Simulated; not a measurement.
# Ionising rhodium step by step, Rh to Rh¹¹⁺

How much does each further electron of rhodium cost? Each ion is computed in its NIST ground configuration. Each value is a difference of total energies (Δ-SCF).

Program: a radial shooting solver on a logarithmic mesh, Libxc functionals. Level of theory: scalar-relativistic Kohn-Sham, PBEsol, spin-polarised, spherical densities, finite nucleus; open shells are filled with parallel spins first. These are calculated values, not measurements, unless marked.

### 1 The atom as given

* element: rhodium (Z = 45)
* charges: 0 to 11
* first configuration: [Kr] 4d8 5s1
* last configuration: [Ar] 3d10 4s2 4p4

The outer shells:

Rh
```
[Kr] core
4d [↑↓][↑↓][↑↓][↑ ][↑ ]
5s [↑ ]
```

Rh¹¹⁺
```
[Ar] core
3d [↑↓][↑↓][↑↓][↑↓][↑↓]
4s [↑↓]
4p [↑↓][↑ ][↑ ]
```

### 2 Rh, [Kr] 4d8 5s1

The run's settings:

```text
Z 45
configuration [Kr] 4d8 5s1
relativity scalar-relativistic
functional pbe_sol,pbe_sol
spin polarised
nucleus finite rms 4.4945 fm
c 137.035999084
```

### 3 Rh⁺, [Kr] 4d8

Settings, as their differences from step 2:

```diff
@@ -1,3 +1,3 @@
 Z 45
-configuration [Kr] 4d8 5s1
+configuration [Kr] 4d8
 relativity scalar-relativistic
```

### 4 Rh²⁺, [Kr] 4d7

Settings, as their differences from step 3:

```diff
@@ -1,3 +1,3 @@
 Z 45
-configuration [Kr] 4d8
+configuration [Kr] 4d7
 relativity scalar-relativistic
```

### 5 Rh³⁺, [Kr] 4d6

Settings, as their differences from step 4:

```diff
@@ -1,3 +1,3 @@
 Z 45
-configuration [Kr] 4d7
+configuration [Kr] 4d6
 relativity scalar-relativistic
```

### 6 Rh⁴⁺, [Kr] 4d5

Settings, as their differences from step 5:

```diff
@@ -1,3 +1,3 @@
 Z 45
-configuration [Kr] 4d6
+configuration [Kr] 4d5
 relativity scalar-relativistic
```

### 7 Rh⁵⁺, [Kr] 4d4

Settings, as their differences from step 6:

```diff
@@ -1,3 +1,3 @@
 Z 45
-configuration [Kr] 4d5
+configuration [Kr] 4d4
 relativity scalar-relativistic
```

### 8 Rh⁶⁺, [Kr] 4d3

Settings, as their differences from step 7:

```diff
@@ -1,3 +1,3 @@
 Z 45
-configuration [Kr] 4d4
+configuration [Kr] 4d3 5s0 5p0
 relativity scalar-relativistic
```

### 9 Rh⁷⁺, [Kr] 4d2

Settings, as their differences from step 8:

```diff
@@ -1,3 +1,3 @@
 Z 45
-configuration [Kr] 4d3 5s0 5p0
+configuration [Kr] 4d2
 relativity scalar-relativistic
```

### 10 Rh⁸⁺, [Kr] 4d1

Settings, as their differences from step 9:

```diff
@@ -1,3 +1,3 @@
 Z 45
-configuration [Kr] 4d2
+configuration [Kr] 4d1
 relativity scalar-relativistic
```

### 11 Rh⁹⁺, [Kr]

Settings, as their differences from step 10:

```diff
@@ -1,3 +1,3 @@
 Z 45
-configuration [Kr] 4d1
+configuration [Kr]
 relativity scalar-relativistic
```

### 12 Rh¹⁰⁺, [Ar] 3d10 4s2 4p5

Settings, as their differences from step 11:

```diff
@@ -1,3 +1,3 @@
 Z 45
-configuration [Kr]
+configuration [Ar] 3d10 4s2 4p5
 relativity scalar-relativistic
```

### 13 Rh¹¹⁺, [Ar] 3d10 4s2 4p4

Settings, as their differences from step 12:

```diff
@@ -1,3 +1,3 @@
 Z 45
-configuration [Ar] 3d10 4s2 4p5
+configuration [Ar] 3d10 4s2 4p4
 relativity scalar-relativistic
```

What does the calculation give? Wanted: for each run, species; configuration; Δ-SCF; −ε(HOMO); NIST; error.

As calculated:

| species | configuration | Δ-SCF (eV) | −ε(HOMO) (eV) | NIST (eV) | error (%) |
| --- | --- | --- | --- | --- | --- |
| Rh | [Kr] 4d8 5s1 | 7.878 | 4.809 | 7.459 (exp.) | +5.6 |
| Rh⁺ | [Kr] 4d8 | 18.536 | 12.869 | 18.080 (semi-emp.) | +2.5 |
| Rh²⁺ | [Kr] 4d7 | 30.921 | 24.486 | 31.060 (semi-emp.) | -0.4 |
| Rh³⁺ | [Kr] 4d6 | 44.599 | 37.574 | 42 (theory) | +6.2 |
| Rh⁴⁺ | [Kr] 4d5 | 64.235 | 56.289 | 63 (theory) | +2.0 |
| Rh⁵⁺ | [Kr] 4d4 | 80.768 | 72.359 | 80 (theory) | +1.0 |
| Rh⁶⁺ | [Kr] 4d3 | 98.161 | 89.341 | 97 (theory) | +1.2 |
| Rh⁷⁺ | [Kr] 4d2 | 116.32 | 107.14 | 115 (theory) | +1.1 |
| Rh⁸⁺ | [Kr] 4d1 | 135.16 | 125.65 | 135 (theory) | +0.1 |
| Rh⁹⁺ | [Kr] | 208.86 | 198.04 | 207.51 (semi-emp.) | +0.7 |
| Rh¹⁰⁺ | [Ar] 3d10 4s2 4p5 | 230.74 | 219.84 | 228 (theory) | +1.2 |

What this shows: Reference values: NIST Atomic Spectra Database (exp. measured, semi-emp. semi-empirical, theory a theoretical value adopted there). Per unit of the charge left behind, the cost jumps most at Rh⁹⁺ ([Kr]): from 135.16 to 208.86 eV. There the highest level belongs to another shell. Against the measured or semi-empirical entries the Δ-SCF values err by +2.1 % on average (signed), at worst +5.6 % (Rh). Minus the highest eigenvalue gives 61 to 95 % of the Δ-SCF value along the ladder. Open shells are spherical and high-spin; term and fine-structure splittings are not resolved.

**Sources of the measured values.**

From NIST Atomic Spectra Database: ionisation energy of Rh 7.4589 eV.

Time and hardware: 12 timed runs behind this took 0.21 to 5.6 s of wall time each (median 0.23 s), on one thread (processor not recorded).
